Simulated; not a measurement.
# Ni on Ti2C (101), part 2 of 2

This session takes Ti2C and sets out to prepare the clean (101) slab, then compare the adsorption sites of Ni.

DFT PBE, scalar-relativistic, plane waves, PAW.

### 4 Start: Ni, top (Ti)

With the adsorbate the run is spin-polarised.

input.yaml

```yaml
crystal:
  lattice:
    - [6.1670288694, 0.0, 0.0]
    - [-1.5417572173, 4.9087090373, 0.0]
    - [0.0, 0.0, 25.5899640328]
  atoms:
    - { symbol: Ti, position: [0.5967311657, 0.3869246627, 0.3321614673] }
    - { symbol: Ti, position: [0.0967311657, 0.3869246627, 0.3321614673] }
    - { symbol: C, position: [0.4119937764, 0.6479751058, 0.358298787] }
    - { symbol: C, position: [0.9119937764, 0.6479751058, 0.358298787] }
    - { symbol: Ti, position: [0.7272563872, 0.9090255488, 0.3844361069] }
    - { symbol: Ti, position: [0.2272563872, 0.9090255488, 0.3844361069] }
    - { symbol: Ti, position: [0.8713936833, 0.4855747332, 0.4347848605] }
    - { symbol: Ti, position: [0.3713936833, 0.4855747332, 0.4347848605] }
    - { symbol: C, position: [0.6864040444, 0.7456806751, 0.4600167163] }
    - { symbol: C, position: [0.1864040444, 0.7456806751, 0.4600167163] }
    - { symbol: Ti, position: [0.0013430132, 0.0054497602, 0.488211722] }
    - { symbol: Ti, position: [0.5013430132, 0.0054497602, 0.488211722] }
    - { symbol: Ti, position: [0.1443062336, 0.5773566375, 0.5357522813] }
    - { symbol: Ti, position: [0.6443062336, 0.5773566375, 0.5357522813] }
    - { symbol: C, position: [0.9548888113, 0.8195374842, 0.5678769286] }
    - { symbol: C, position: [0.4548888113, 0.8195374842, 0.5678769286] }
    - { symbol: Ti, position: [0.2709328427, 0.0836806606, 0.5821497505] }
    - { symbol: Ti, position: [0.7709328427, 0.0836806606, 0.5821497505] }
    - { symbol: Ni, position: [0.7709328427, 0.0836806606, 0.6931307584], spin: 2.0 }
basis:
  ecutwfc: 420
kpoints:
  mp_grid: { grid: [5, 6, 1] }
hamiltonian:
  xc: pbe
scf:
  occupations: { method: gaussian, width: 0.1 }
output:
  forces: true
  eigenvalues: true
  populations: true
  write_density: true
  write_potential: true
  elf: true
  volumetric_format: npy
magnetization:
  spin_polarized: true
relax:
  adjacent_minimum: "off"
  f_tol: 0.03
  max_steps: 70
  constraints: [{ sites: [0, 1, 2, 3, 4, 5, 6, 7] }]
efield:
  axis: 3
  dipole_correction: true
  ramp_width: 0.04
```

On the command line:

```
dft run input.yaml --threads 2 --pin off --max-ram 5120MiB --backend cpu --events-out ev --progress --plain --runs-dir out
```

What it wrote:

```text
Warning: RAYON_NUM_THREADS=2 ignored (pool sized by the plan → 2); use --threads N
Engine: dft, x86_64-unknown-linux-gnu
Pseudopotentials: kind: paw
Pseudopotential: Ti, paw, valence charge 12, recommended cutoff 420 eV (normal), Ti.paw
Pseudopotential: C, paw, valence charge 4, recommended cutoff 420 eV (normal), C.paw
Pseudopotential: Ni, paw, valence charge 18, recommended cutoff 420 eV (normal), Ni.paw
Functional definition: PBE
  parameter kappa = 0.804
  parameter beta = 0.06672455060314922
  exchange = pbe_x(kappa = kappa, mu = beta*pi^2/3)
  correlation = pbe_c(beta = beta)
Crystal: 19 atoms, lattice volume = 774.663 Å³
Basis set: ecut = 420 eV, 15181 PW (Γ), exchange–correlation on 90×72×360 points (8 copies of the dense FFT grid, shifted against one another)
Bands: 113, of which v1, the nominal top of the filled ones, is band 93 counted from 1 (92 counted from 0)
Symmetry: 1 space group operations
k-points: 16 of 30 (time reversal used)
Non-local potential: Ti, projectors of the file, l = 0: 3, l = 1: 2, l = 2: 3, l = 3: 1
Non-local potential: C, projectors of the file, l = 0: 2, l = 1: 2, l = 2: 1
Non-local potential: Ni, projectors of the file, l = 0: 3, l = 1: 2, l = 2: 3, l = 3: 1
PAW form: soft (Blöchl's): semilocal exchange-correlation on the pseudo side does not see the compensation charge
PAW one-centre angular grid: Ti, 590 points (default); XC on 64 Gauss nodes
PAW one-centre angular grid: C, 110 points (default); XC on 64 Gauss nodes
PAW one-centre angular grid: Ni, 590 points (default); XC on 64 Gauss nodes
Initial density: superposition of atomic densities (neutral atoms: chi_scale 0, normalization atom)
Starting moments: Σ|m| = 2 μB on 1 of 19 sites
Initial wavefunctions: pseudopotential atomic-orbital guess
Functional: x = pbe(κ = 0.804, μ = 0.2195149727645171), c = pbe(β = 0.06672455060314922)
SCF iter   1: F=—  HF=-37373.467110 eV  |F-HF|=—  |Δ(HF+E_count)|=         —  Δρ=4.40e-2 (↑4.40e-2 ↓4.38e-2)  dr2=2.53e2  dr2_m=4.66e-2  M=1.683 μB ∫|m|=2.061 μB  β_m=1.00  ethr=3.10e-3  p=-0.000 e·Å  D=-1.57e-7 V/Å  ΔV_dip=0.00 eV  dr2_dipole=2.63e0  V_vac-E_F(+/−)=7.89/7.89 eV  ⟨swp⟩=8.1  Hψ=16429  notcnv=0
Mixer restart at iter 1: flushing history
efield: sawtooth ramp at fractional position 0.9926 (placed from the atoms, in the widest stretch of the axis that holds none; the zero of the levels goes with the place), width 0.0400; the density the first Hamiltonian is built on has a dipole p = -0.000 e·Å; the dipole correction subtracts the counter field D = -1.57e-7 V/Å, which shifts the + side's vacuum level by +0.00 eV against the − side's; the planar-averaged density in the ramp window peaks in size at 7.1e-7 e/Å³
preconditioner: auto → LDOS  [metal: Δε(μ)=0.002 eV  Ē_g=6.077 eV  σ=0.100 eV  W_gap=0.01  n_scr=132 (ndim 8)  ℏωp=12.1 eV  f_vac=0.558  D(μ)=35.79/eV (n_scr^D=310)]
spin=Collinear: LDOS preconditioning applied to the charge; magnetization (m = ρ↑ − ρ↓) channel mixes plain (no charge-response kernel on spin).
SCF iter   2: F=—  HF=-37347.963028 eV  |F-HF|=—  |Δ(HF+E_count)|=    2.55e1  Δρ=2.33e-2 (↑2.33e-2 ↓2.31e-2)  dr2=6.49e1  dr2_m=1.54e-1  M=1.802 μB ∫|m|=2.187 μB  β_m=0.43  ethr=3.10e-3  p=-0.261 e·Å  D=-6.10e-2 V/Å  ΔV_dip=1.56 eV  dr2_dipole=9.94e-1  V_vac-E_F(+/−)=6.40/4.84 eV  ⟨swp⟩=4.3  Hψ=8953  notcnv=0  defer=300
density mixer auto → msr1: a metal under ldos (density of states about μ 2.28 of a free-electron gas's, 132 screened modes)
SCF iter   3: F=—  HF=-37341.434189 eV  |F-HF|=—  |Δ(HF+E_count)|=    6.53e0  Δρ=1.56e-2 (↑1.52e-2 ↓1.56e-2)  dr2=7.82e1  dr2_m=2.79e-1  M=1.554 μB ∫|m|=1.952 μB  β_m=0.47  ethr=3.10e-3  p=-0.502 e·Å  D=-1.17e-1 V/Å  ΔV_dip=3.00 eV  dr2_dipole=3.87e1  V_vac-E_F(+/−)=5.06/2.05 eV  ⟨swp⟩=8.0  Hψ=11310  notcnv=0  defer=254
[... 49 lines left out ...]
SCF iter  53: F=-37340.731795 eV  HF=-37340.731849 eV  |F-HF|=5.40e-5  |Δ(HF+E_count)|=   5.66e-5  Δρ=7.09e-5 (↑4.94e-5 ↓7.09e-5)  dr2=7.45e-5  dr2_m=1.50e-5  M=-0.693 μB ∫|m|=3.720 μB  β_m=0.71  ethr=5.00e-8  p=-0.138 e·Å  D=-3.23e-2 V/Å  ΔV_dip=0.83 eV  dr2_dipole=9.11e-6  V_vac-E_F(+/−)=4.12/3.30 eV  ⟨swp⟩=2.7  Hψ=6784  notcnv=0  defer=240
SCF iter  54: F=-37340.731922 eV  HF=-37340.731922 eV  |F-HF|=2.88e-7  |Δ(HF+E_count)|=   7.36e-5  Δρ=4.87e-5 (↑2.67e-5 ↓4.87e-5)  dr2=1.34e-5  dr2_m=6.93e-6  M=-0.725 μB ∫|m|=3.752 μB  β_m=0.85  ethr=4.01e-8  p=-0.138 e·Å  D=-3.23e-2 V/Å  ΔV_dip=0.83 eV  dr2_dipole=2.94e-7  V_vac-E_F(+/−)=4.12/3.30 eV  ⟨swp⟩=3.6  Hψ=7327  notcnv=0  defer=241
SCF iter  55: F=-37340.731933 eV  HF=-37340.731947 eV  |F-HF|=1.44e-5  |Δ(HF+E_count)|=   2.53e-5  Δρ=7.83e-5 (↑1.70e-5 ↓7.83e-5)  dr2=3.61e-5  dr2_m=1.05e-5  M=-0.760 μB ∫|m|=3.793 μB  β_m=0.82  ethr=7.20e-9  p=-0.138 e·Å  D=-3.22e-2 V/Å  ΔV_dip=0.82 eV  dr2_dipole=7.54e-8  V_vac-E_F(+/−)=4.12/3.30 eV  ⟨swp⟩=5.0  Hψ=10378  notcnv=0  defer=241  recentre
SCF iter  56: F=-37340.731960 eV  HF=-37340.731959 eV  |F-HF|=2.23e-7  |Δ(HF+E_count)|=   1.18e-5  Δρ=1.83e-5 (↑1.15e-5 ↓1.83e-5)  dr2=2.49e-6  dr2_m=1.10e-6  M=-0.746 μB ∫|m|=3.776 μB  β_m=0.91  ethr=7.20e-9  p=-0.138 e·Å  D=-3.22e-2 V/Å  ΔV_dip=0.82 eV  dr2_dipole=2.83e-7  V_vac-E_F(+/−)=4.12/3.30 eV  ⟨swp⟩=3.8  Hψ=7624  notcnv=0  defer=241
SCF iter  57: F=-37340.731950 eV  HF=-37340.731962 eV  |F-HF|=1.25e-5  |Δ(HF+E_count)|=   3.12e-6  Δρ=3.03e-5 (↑7.97e-6 ↓3.03e-5)  dr2=1.04e-5  dr2_m=2.01e-6  M=-0.750 μB ∫|m|=3.778 μB  β_m=0.91  ethr=1.34e-9  p=-0.138 e·Å  D=-3.22e-2 V/Å  ΔV_dip=0.82 eV  dr2_dipole=3.43e-6  V_vac-E_F(+/−)=4.12/3.30 eV  ⟨swp⟩=31.9  Hψ=38456  notcnv=0  recentre
SCF iter  58: F=-37340.731940 eV  HF=-37340.731963 eV  |F-HF|=2.31e-5  |Δ(HF+E_count)|=   9.66e-7  Δρ=3.92e-5 (↑7.94e-6 ↓3.92e-5)  dr2=1.92e-5  dr2_m=2.99e-6  M=-0.751 μB ∫|m|=3.783 μB  β_m=0.91  ethr=1.34e-9  p=-0.138 e·Å  D=-3.22e-2 V/Å  ΔV_dip=0.83 eV  dr2_dipole=7.18e-6  V_vac-E_F(+/−)=4.12/3.30 eV  ⟨swp⟩=13.9  Hψ=32241  notcnv=0  recentre
SCF iter  59: F=-37340.731962 eV  HF=-37340.731964 eV  |F-HF|=1.67e-6  |Δ(HF+E_count)|=   4.17e-7  Δρ=1.12e-5 (↑6.26e-6 ↓1.12e-5)  dr2=1.95e-6  dr2_m=2.97e-7  M=-0.753 μB ∫|m|=3.783 μB  β_m=0.95  ethr=1.34e-9  p=-0.138 e·Å  D=-3.22e-2 V/Å  ΔV_dip=0.82 eV  dr2_dipole=4.20e-7  V_vac-E_F(+/−)=4.12/3.30 eV  ⟨swp⟩=13.0  Hψ=29025  notcnv=0
SCF iter  60: F=-37340.731934 eV  HF=-37340.731965 eV  |F-HF|=3.05e-5  |Δ(HF+E_count)|=   8.88e-7  Δρ=4.15e-5 (↑1.75e-6 ↓4.15e-5)  dr2=2.44e-5  dr2_m=2.95e-6  M=-0.756 μB ∫|m|=3.788 μB  β_m=0.95  ethr=1.05e-9  p=-0.138 e·Å  D=-3.22e-2 V/Å  ΔV_dip=0.82 eV  dr2_dipole=7.95e-6  V_vac-E_F(+/−)=4.12/3.29 eV  ⟨swp⟩=2.6  Hψ=6697  notcnv=0  recentre
SCF iter  61: F=-37340.731954 eV  HF=-37340.731965 eV  |F-HF|=1.07e-5  |Δ(HF+E_count)|=   6.23e-9  Δρ=2.54e-5 (↑4.27e-6 ↓2.54e-5)  dr2=9.10e-6  dr2_m=1.01e-6  M=-0.756 μB ∫|m|=3.788 μB  ethr=1.05e-9  p=-0.138 e·Å  D=-3.22e-2 V/Å  ΔV_dip=0.82 eV  dr2_dipole=2.35e-6  V_vac-E_F(+/−)=4.12/3.29 eV  ⟨swp⟩=11.0  Hψ=25145  notcnv=0
at 12 of the mixer's solves, the last at iteration 39, it left a direction of its history that read negative out of its fit and stepped the other way along it
SCF 1 converged in 61 iterations: F = -37340.731954 eV  dr2 = 9.10e-6
relax step   1: F+E_penalty+E_count = -37340.73195398 eV  Δ(F+E_penalty+E_count) = +0.000e0 eV  max|allowed force component| = 1.666e0 eV/Å  Δτ_max = 0.0000 Å  (61 SCF iters, dr2 threshold 2.25e-5 eV, accepted)
[... 22 lines left out ...]
relax step   2: F+E_penalty+E_count = -37341.10525946 eV  Δ(F+E_penalty+E_count) = -3.733e-1 eV  max|allowed force component| = 1.357e0 eV/Å  Δτ_max = 0.1936 Å  (12 SCF iters, dr2 threshold 1.00e-4 eV, accepted)
[... 61 lines left out ...]
relax step   5: F+E_penalty+E_count = -37341.76025827 eV  Δ(F+E_penalty+E_count) = -8.821e-2 eV  max|allowed force component| = 3.348e-1 eV/Å  Δτ_max = 0.1978 Å  (12 SCF iters, dr2 threshold 6.55e-6 eV, accepted)
[... 2 lines left out ...]
efield: sawtooth ramp at fractional position 0.9926 (handed on by an earlier solve), width 0.0400; the density the first Hamiltonian is built on has a dipole p = -0.136 e·Å; the dipole correction subtracts the counter field D = -3.18e-2 V/Å, which shifts the + side's vacuum level by +0.82 eV against the − side's; the planar-averaged density in the ramp window peaks in size at 3.3e-6 e/Å³
[... 1 line left out ...]
spin=Collinear: LDOS preconditioning applied to the charge; magnetization (m = ρ↑ − ρ↓) channel mixes plain (no charge-response kernel on spin).
[... 1 line left out ...]
density mixer auto → msr1: a metal under ldos (density of states about μ 2.22 of a free-electron gas's, 132 screened modes)
[... 7 lines left out ...]
```

It took 1.5 h on 2 threads of Intel Xeon at 2.50GHz (Skylake/Cascade Lake), shared host.

The run hit its time limit, so its numbers aren't used.

### 5 Outcome

This closing draws on all 2 parts.

| quantity | value |
| --- | --- |
| clean slab: work function | 3.21 eV (top face), 3.24 eV (bottom face) |
